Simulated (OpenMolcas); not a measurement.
**Pm²⁺ among point charges: CASSCF levels and susceptibility**

How does a field of 6 point charges split the states of Pm²⁺, and what χT follows?

Method: state-averaged CASSCF, spin-orbit coupling by RASSI with atomic mean-field integrals. Code: OpenMolcas 26.06.

## Step 1: The system

```
Species                           : Pm²⁺ (promethium, Z = 61, 59 electrons)
Basis                             : ANO-RCC-VDZP [7s6p4d2f1g], 68 functions
Scalar Hamiltonian                : DKH2, point nucleus
Inactive shells                   : 1s 2s 2p 3s 3p 3d 4s 4p 4d 5s 5p
Active space                      : 5 electrons in 7 orbitals (4f)
Some configurations of this space : 4f5
Orbitals                          : optimised for the highest spin of each parity, averaged over all roots
```

The outer shells:

4f5
```
4f [↑ ][↑ ][↑ ][↑ ][↑ ][  ][  ]
```

The ion sits among 6 point charges of -1 e arranged as an octahedron (Oh), 2.34 Å from the ion.

Each step is its own input file, run in one work folder so that later steps find the files of earlier ones. Labels, J, g values, rates, χT and fits are worked out afterwards by a script from the matrices that RASSI stores. The input lists half of the charges; inversion (Group=XYZ) makes the rest.

## Step 2: One- and two-electron integrals

Input file a.inp:

```
&GATEWAY
Coord
1

Pm 0.0 0.0 0.0
Basis=ANO-RCC-VDZP
Group=XYZ
NoMove
AngMom=0.0 0.0 0.0
AMFI
XField
3 Angstrom 0
2.340000 0.000000 0.000000 -1.000000
0.000000 2.340000 0.000000 -1.000000
0.000000 0.000000 2.340000 -1.000000
&SEWARD
```

On the command line:

```bash
$ OMP_NUM_THREADS=1 MOLCAS_MEM=2252 MOLCAS_PROJECT=a pymolcas a.inp > a.log
```

Standard output:

```text
Basis set label: PM.ANO-RCC...7S6P4D2F1G.

      Electronic valence basis set:
      ------------------
      Associated Effective Charge  61.000000 au
      Associated Actual Charge     61.000000 au
      Nuclear Model: Point charge

      Shell  nPrim  nBasis  Cartesian Spherical Contaminant
         s      25       7        X
         p      22       6        X
         d      15       4                 X
         f      11       2                 X
         g       4       1                 X
                  Relativistic Douglas-Kroll-Hess integrals:
                    - DKH order of Hamiltonian: 2
                    - DKH order of Properties : 0
                  Atomic mean-field integrals
```

## Step 3: CASSCF: sextets of odd parity, 21 roots

Input file a.inp:

```
&RASSCF
FileOrb=start.orb
Symmetry=2
Spin=6
nActEl=5 0 0
Inactive=15 12
Ras2=0 7
CIRoot=21 21 1
SDav=21
CIMx=300
Iter=120 100
PrWF=0.3
OrbListing=Nothing
MaxOrb=0
>>> COPY $Project.JobIph JOB001
```

On the command line:

```bash
$ OMP_NUM_THREADS=1 MOLCAS_MEM=2252 MOLCAS_PROJECT=a pymolcas a.inp > a.log
```

start.orb holds the contracted functions of the basis, ordered by shell, or the orbitals of the step before.

Standard output, cut to the lines that bear on the results:

```text
[...]
      Number of active orbitals                  7
[...]
      Spin quantum number                      2.5
[...]
      Active orbitals                            0   7
[...]
      Number of CSFs                            21
      Number of root(s) required                21
[...]
      Convergence after  9 iterations
[...]
      Natural orbitals and occupation numbers for root  1
      sym 2:   1.000000   0.958621   0.958621   0.313397   0.727983   0.727983   0.313397
      Natural orbitals and occupation numbers for root  2
      sym 2:   0.328987   0.964650   0.328987   1.000000   0.706363   0.706363   0.964650
      Natural orbitals and occupation numbers for root  3
      sym 2:   0.324852   1.000000   0.324852   0.956816   0.718332   0.956816   0.718332
::    RASSCF root number  1 Total energy: -10014.34792179
::    RASSCF root number  2 Total energy: -10014.34792179
::    RASSCF root number  3 Total energy: -10014.34792179
[...]
::    RASSCF root number 18 Total energy: -10014.31923774
::    RASSCF root number 19 Total energy: -10014.21920762
::    RASSCF root number 20 Total energy: -10014.21920762
::    RASSCF root number 21 Total energy: -10014.21920762
```

## Step 4: Reference wave functions, quartets of odd parity, 162 roots

Input file a.inp:

```
&RASSCF
FileOrb=start.orb
Symmetry=2
Spin=4
nActEl=5 0 0
Inactive=15 12
Ras2=0 7
CIRoot=162 162 1
SDav=224
CIMx=300
Iter=120 100
PrWF=0.3
OrbListing=Nothing
MaxOrb=0
CIOnly
>>> COPY $Project.JobIph JOB002
```

Standard output, cut to the lines that bear on the results:

```text
[...]
      Number of active orbitals                  7
[...]
      Spin quantum number                      1.5
[...]
      Active orbitals                            0   7
[...]
      Number of CSFs                           224
      Number of root(s) required               162
[...]
      Natural orbitals and occupation numbers for root  1
      sym 2:   0.598422   1.025400   0.726445   0.598422   0.726445   0.726445   0.598422
      Natural orbitals and occupation numbers for root  2
      sym 2:   0.577558   0.976872   0.719961   0.603148   0.751133   0.840329   0.530999
      Natural orbitals and occupation numbers for root  3
      sym 2:   0.491670   0.990801   0.822169   0.815304   0.600485   0.718187   0.561384
::    RASSCF root number  1 Total energy: -10014.25771556
::    RASSCF root number  2 Total energy: -10014.25760330
::    RASSCF root number  3 Total energy: -10014.25760330
[...]
::    RASSCF root number 27 Total energy: -10014.25512822
::    RASSCF root number 28 Total energy: -10014.25512822
::    RASSCF root number 29 Total energy: -10014.25512822
::    RASSCF root number 30 Total energy: -10014.25510084
```

CIOnly: the orbitals of an earlier block are kept, and only the CI is solved.

## Step 5: Reference wave functions, doublets of odd parity, 162 roots

Input file a.inp:

```
&RASSCF
FileOrb=start.orb
Symmetry=2
Spin=2
nActEl=5 0 0
Inactive=15 12
Ras2=0 7
CIRoot=162 162 1
SDav=490
CIMx=300
Iter=120 100
PrWF=0.3
OrbListing=Nothing
MaxOrb=0
CIOnly
>>> COPY $Project.JobIph JOB003
```

On the command line:

```bash
$ OMP_NUM_THREADS=1 MOLCAS_MEM=2252 MOLCAS_PROJECT=a pymolcas a.inp > a.log
```

Standard output, cut to the lines that bear on the results:

```text
[...]
      Number of active orbitals                  7
[...]
      Spin quantum number                      0.5
[...]
      Active orbitals                            0   7
[...]
      Number of CSFs                           490
      Number of root(s) required               162
[...]
      Natural orbitals and occupation numbers for root  1
      sym 2:   0.468099   0.994867   0.820963   0.589645   0.751345   0.638567   0.736514
      Natural orbitals and occupation numbers for root  2
      sym 2:   0.466115   0.995273   0.721386   0.588724   0.656184   0.824064   0.748254
      Natural orbitals and occupation numbers for root  3
      sym 2:   0.794181   0.989450   0.622144   0.686263   0.655541   0.776688   0.475732
::    RASSCF root number  1 Total energy: -10014.21215391
::    RASSCF root number  2 Total energy: -10014.21215391
::    RASSCF root number  3 Total energy: -10014.21215391
[...]
::    RASSCF root number 27 Total energy: -10014.20391771
::    RASSCF root number 28 Total energy: -10014.20391771
::    RASSCF root number 29 Total energy: -10014.20391771
::    RASSCF root number 30 Total energy: -10014.20381343
```

CIOnly: the orbitals of an earlier block are kept, and only the CI is solved.

## Step 6: RASSI: spin-orbit coupling between the states

Input file a.inp:

```
&RASSI
NrOfJobIphs=3 21 108 41
1 2 3 4 5 6 7 8 9 10 11 12 13 14 15 16 17 18 19 20 21
1 2 3 4 5 6 7 8 9 10 11 12 13 14 15 16 17 18 19 20 21 22 23 24 25 26 27
28 29 30 31 32 33 34 35 36 37 38 39 40 41 42 43 44 45 46 47 48 49 50 51
52 53 54 55 56 57 58 59 60 61 62 63 64 65 66 67 68 69 70 71 72 73 74 75
76 77 78 79 80 81 82 83 84 85 86 87 88 89 90 91 92 93 94 95 96 97 98 99
100 101 102 103 104 105 106 107 108
1 2 3 4 5 6 7 8 9 10 11 12 13 14 15 16 17 18 19 20 21 22 23 24 25 26 27
28 29 30 31 32 33 34 35 36 37 38 39 40 41
IphNames
JOB001
JOB002
JOB003
EJob
SpinOrbit
DIPRint=1.0
SOCoupling=1000.0
Subsets=2
Property=9
'ANGMOM' 1 'ANGMOM' 2 'ANGMOM' 3 'MLTPL  1' 1 'MLTPL  1' 2 'MLTPL  1' 3
'AMFI' 1 'AMFI' 2 'AMFI' 3
SOProperty=3
'ANGMOM' 1 'ANGMOM' 2 'ANGMOM' 3
```

Standard output:

```text
SPIN-FREE ENERGIES:
  (Shifted by EMIN (a.u.) =     -10014.3479217852)

 SF State       Relative EMIN(au)   Rel lowest level(eV)    D:o, cm**(-1)      L_eff

     1             0.0000000000        0.0000000000              0.0000         5.0
     2             0.0000000000        0.0000000000              0.0000         5.0
     3             0.0000000000        0.0000000000              0.0000         5.0
     4             0.0003988540        0.0108533711             87.5383         5.0
     5             0.0003988540        0.0108533711             87.5383         5.0
     6             0.0013640499        0.0371176874            299.3743         5.0
     7             0.0013640499        0.0371176874            299.3743         5.0
     8             0.0013640499        0.0371176874            299.3743         5.0
     9             0.0021115208        0.0574574084            463.4253         5.0
    10             0.0021115208        0.0574574084            463.4253         5.0
    11             0.0021115208        0.0574574084            463.4253         5.0
    12             0.0281734736        0.7666392728           6183.3627         3.0
    13             0.0283395085        0.7711573106           6219.8032         3.0
    14             0.0283395085        0.7711573106           6219.8032         3.0
    15             0.0283395085        0.7711573106           6219.8032         3.0
    16             0.0286840409        0.7805325166           6295.4193         3.0
    17             0.0286840409        0.7805325166           6295.4193         3.0
    18             0.0286840409        0.7805325166           6295.4193         3.0
    22             0.0902062225        2.4546363632          19797.9774         6.1
    23             0.0903184847        2.4576911727          19822.6161         6.0
    24             0.0903184847        2.4576911727          19822.6161         6.0
    25             0.0903184847        2.4576911727          19822.6161         6.0
    26             0.0904905111        2.4623722495          19860.3716         5.8
    27             0.0904905111        2.4623722495          19860.3716         5.8
    28             0.0904905111        2.4623722495          19860.3716         5.8
    29             0.0910556769        2.4777511946          19984.4111         4.7
    30             0.0916629295        2.4942753789          20117.6877         8.9
    31             0.0918123204        2.4983405128          20150.4752         8.8
    32             0.0918123204        2.4983405128          20150.4752         8.8
    33             0.0918123204        2.4983405128          20150.4752         8.8
    34             0.0919021406        2.5007846455          20170.1884         5.5
    35             0.0919021406        2.5007846455          20170.1884         5.5
    36             0.0919021406        2.5007846455          20170.1884         5.5
    37             0.0919795336        2.5028906166          20187.1742         8.9
    38             0.0919795336        2.5028906166          20187.1742         8.9
    39             0.0919795336        2.5028906166          20187.1742         8.9
    40             0.0922776967        2.5110040455          20252.6135         6.1
    41             0.0922776967        2.5110040455          20252.6135         6.1
    42             0.0926356051        2.5207432312          20331.1653         8.9
    43             0.0926381907        2.5208135893          20331.7328         6.6
Eigenvalues of complex Hamiltonian:
   -----------------------------------
  (Shifted by EMIN (a.u.) =     -10014.3479217852)

 SO State       Relative EMIN(au)   Rel lowest level(eV)    D:o, cm**(-1)     J-value

     1            -0.0153866043        0.0000000000              0.0000         2.0
     2            -0.0153866043        0.0000000000              0.0000         2.0
     3            -0.0147519688        0.0172693127            139.2864         2.4
     4            -0.0147519688        0.0172693121            139.2864         1.6
     5            -0.0147519688        0.0172693127            139.2864         2.4
     6            -0.0147519688        0.0172693121            139.2864         1.6
     7            -0.0113731047        0.1092128884            880.8614         2.8
     8            -0.0113731047        0.1092128884            880.8614         2.8
     9            -0.0110424583        0.1182102364            953.4299         2.5
    10            -0.0110424582        0.1182102366            953.4299         3.0
    11            -0.0110424583        0.1182102364            953.4299         2.5
    12            -0.0110424582        0.1182102366            953.4299         3.0
    13            -0.0108821847        0.1225715015            988.6058         2.8
    14            -0.0108821847        0.1225715015            988.6058         2.8
    15            -0.0068061810        0.2334852136           1883.1852         3.6
    16            -0.0068061810        0.2334852136           1883.1852         3.6
    17            -0.0066103969        0.2388127686           1926.1549         3.1
    18            -0.0066103969        0.2388127689           1926.1549         4.0
    19            -0.0066103969        0.2388127686           1926.1549         3.1
    20            -0.0066103969        0.2388127689           1926.1549         4.0
    21            -0.0063508140        0.2458763796           1983.1267         3.8
    22            -0.0063508140        0.2458763793           1983.1267         3.4
    23            -0.0063508140        0.2458763793           1983.1267         3.4
    24            -0.0063508140        0.2458763796           1983.1267         3.8
    25            -0.0014664063        0.3787878836           3055.1303         3.6
    26            -0.0014664063        0.3787878838           3055.1303         5.1
    27            -0.0014664063        0.3787878838           3055.1303         5.1
    28            -0.0014664063        0.3787878836           3055.1303         3.6
    29            -0.0014619111        0.3789102050           3056.1169         4.4
    30            -0.0014619111        0.3789102050           3056.1169         4.4
    31            -0.0013714301        0.3813723188           3075.9752         4.8
    32            -0.0013714301        0.3813723183           3075.9752         3.9
    33            -0.0013714301        0.3813723183           3075.9752         3.9
    34            -0.0013714301        0.3813723188           3075.9752         4.8
    35            -0.0013382748        0.3822745209           3083.2519         4.4
    36            -0.0013382748        0.3822745209           3083.2519         4.4
    37             0.0039324422        0.5256980367           4240.0406         5.2
    38             0.0039324422        0.5256980367           4240.0406         5.2
    39             0.0039731916        0.5268068857           4248.9841         5.2
    40             0.0039731916        0.5268068856           4248.9841         5.3
    41             0.0039731916        0.5268068856           4248.9841         5.3
Weights of the five most important spin-orbit-free states for each spin-orbit state.

 SO State  Total energy (au)           Spin-free states, spin, and weights
 -------------------------------------------------------------------------------------------------------
    1        -0.015387       1 2.5  0.1711    3 2.5  0.1711    2 2.5  0.1711    4 2.5  0.1500    5 2.5  0.1500
    2        -0.015387       3 2.5  0.1711    1 2.5  0.1711    2 2.5  0.1711    4 2.5  0.1500    5 2.5  0.1500
    3        -0.014752       5 2.5  0.1700    7 2.5  0.1135   11 2.5  0.1125    2 2.5  0.1081    8 2.5  0.0979
    4        -0.014752       4 2.5  0.1700    9 2.5  0.1201    6 2.5  0.1160    3 2.5  0.1013    1 2.5  0.0995
    5        -0.014752       5 2.5  0.1701    7 2.5  0.1138   11 2.5  0.1126    2 2.5  0.1089    8 2.5  0.0977
    6        -0.014752       4 2.5  0.1701    9 2.5  0.1200    6 2.5  0.1160    3 2.5  0.1023    1 2.5  0.0992
    7        -0.011373       3 2.5  0.1373    1 2.5  0.1373    2 2.5  0.1373    6 2.5  0.1362    8 2.5  0.1362
    8        -0.011373       3 2.5  0.1373    1 2.5  0.1373    2 2.5  0.1373    6 2.5  0.1362    8 2.5  0.1362
    9        -0.011042       9 2.5  0.1487    5 2.5  0.1389   10 2.5  0.1293    4 2.5  0.1175   11 2.5  0.1169
   10        -0.011042      11 2.5  0.1463    4 2.5  0.1389   10 2.5  0.1340    5 2.5  0.1175    9 2.5  0.1145
   11        -0.011042       9 2.5  0.1488    5 2.5  0.1388   10 2.5  0.1285    2 2.5  0.1181   11 2.5  0.1176
   12        -0.011042      11 2.5  0.1457    4 2.5  0.1388   10 2.5  0.1347    5 2.5  0.1176    9 2.5  0.1145
```

These steps: 83 s of run time, 1 thread of Arm Neoverse V1, shared host.

Spin-free states, with their symmetry labels:

| state | degeneracy | E (cm-1) | free-ion L (%) |
| --- | --- | --- | --- |
| 6T1 | 3 | 0 | H (100) |
| 6E | 2 | 88 | H (100) |
| 6T2 | 3 | 299 | H (100) |
| 6T1 | 3 | 463 | H (100) |
| 6A2 | 1 | 6183 | F (100) |
| 6T2 | 3 | 6220 | F (100) |
| 6T1 | 3 | 6295 | F (100) |
| 4A1 | 1 | 19798 | I (96) |
| 4T1 | 3 | 19823 | I (91) |
| 4T2 | 3 | 19860 | I (85) |
| 4A2 | 1 | 19984 | F (52) |
| 4A2 | 1 | 20118 | M (97) |
| 4T2 | 3 | 20150 | M (94) |
| 4T2 | 3 | 20170 | I (71) |
| 4T1 | 3 | 20187 | M (96) |
| 4E | 2 | 20253 | I (97) |
| 4A1 | 1 | 20331 | M (97) |
| 4T1 | 3 | 20332 | F (50) |
| 4E | 2 | 20358 | M (97) |
| 4T1 | 3 | 20366 | M (53) |
| 4A2 | 1 | 20372 | I (54) |
| 4T2 | 3 | 20375 | F (57) |
| 4T1 | 3 | 20677 | M (99) |
| 4T2 | 3 | 20680 | M (98) |

With spin-orbit coupling:

| E (cm-1) | Degeneracy | Label | 2S+1 | J | abs mJ (%) | g |
| --- | --- | --- | --- | --- | --- | --- |
| 0.0 | 2 | Γ7 | 6 | 2.52 | 3/2 (82) | 0.05 0.05 0.05 |
| 139.3 | 4 | Γ8 | 6 | 2.54 | 1/2 (49) |  |
| 880.9 | 2 | Γ6 | 6 | 3.51 | 1/2 (58) | 2.20 2.20 2.20 |
| 953.4 | 4 | Γ8 | 6 | 3.50 | 3/2 (37) |  |
| 988.6 | 2 | Γ7 | 6 | 3.49 | 5/2 (74) | 1.94 1.94 1.94 |
| 1883 | 2 | Γ6 | 6 | 4.50 | 1/2 (58) | 4.17 4.17 4.17 |
| 1926 | 4 | Γ8 | 6 | 4.51 | 3/2 (39) |  |
| 1983 | 4 | Γ8 | 6 | 4.49 | 7/2 (44) |  |
| 3055 | 4 | Γ8 | 6 | 5.50 | 1/2 (43) |  |
| 3056 | 2 | Γ7 | 6 | 5.52 | 3/2 (45) | 4.46 4.46 4.46 |
| 3076 | 4 | Γ8 | 6 | 5.49 | 9/2 (39) |  |
| 3083 | 2 | Γ6 | 6 | 5.49 | 7/2 (72) | 4.22 4.22 4.22 |
| 4240 | 2 | Γ6 | 6 | 6.49 | 9/2 (68) | 6.22 6.22 6.22 |
| 4249 | 4 | Γ8 | 6 | 6.49 | 7/2 (37) |  |
| 4269 | 2 | Γ7 | 6 | 6.49 | 5/2 (60) | 0.57 0.57 0.57 |
| 4327 | 2 | Γ7 | 6 | 6.49 | 3/2 (58) | 0.35 0.35 0.35 |
| 4344 | 4 | Γ8 | 6 | 6.50 | 1/2 (43) |  |
| 5421 | 4 | Γ8 | 6 | 7.49 | 11/2 (40) |  |
| 5500 | 4 | Γ8 | 6 | 7.48 | 7/2 (39) |  |
| 5617 | 2 | Γ7 | 6 | 7.47 | 13/2 (40) | 7.53 7.53 7.53 |
| 5734 | 4 | Γ8 | 6 | 7.49 | 3/2 (32) |  |
| 5755 | 2 | Γ6 | 6 | 7.49 | 1/2 (51) | 6.64 6.64 6.64 |
| 7229 | 2 | Γ6 | 6 | 0.53 | 1/2 (100) | 0.66 0.66 0.66 |
| 7468 | 4 | Γ8 | 6 | 1.52 | 1/2 (50) |  |

The table of states holds 24 of 68 computed; the rest, higher up, is left out. Principal g values are given for doublets only; a zero marks a field direction without first-order Zeeman splitting.

Powder χT (cm³ K/mol): 0.00 at 2 K, 0.01 at 5 K, 0.01 at 10 K, 0.03 at 20 K, 0.07 at 50 K, 0.15 at 100 K, 0.21 at 150 K, 0.27 at 200 K, 0.33 at 250 K, 0.39 at 300 K.

Stevens parameters of the J = 5/2 multiplet, 139 cm⁻¹ wide (cm⁻¹): B40 = 3.826e-01, B44 = 1.964e+00.

## Step 7: Outcome

```
                                            quantity                            value
                                              method                           CASSCF
                              spin-free ground state  6T1, 3-fold in its orbital part
first state of the same spin within the active space                  6E at 87.5 cm⁻¹
                                        lowest level  2-fold Γ7, g = 0.05, 0.05, 0.05
                                          next level                       139.3 cm⁻¹
                                         χT at 300 K                   0.39 cm³ K/mol
                           effective moment at 300 K                          1.76 μB
```

In words: The spin-free ground state (6T1) comes to 100 % from free-ion H terms and keeps the highest spin of the shell. The quartets, doublets rest on orbitals optimised for another spin in at least one step, which raises them against the optimised states. Not all states of the active space went into the spin-orbit step. High states of lower spin are left out of the spin-orbit mixing, and CASSCF puts spin-flip levels too high. Point charges carry no covalency, so the field is a model and not that of real ligands.
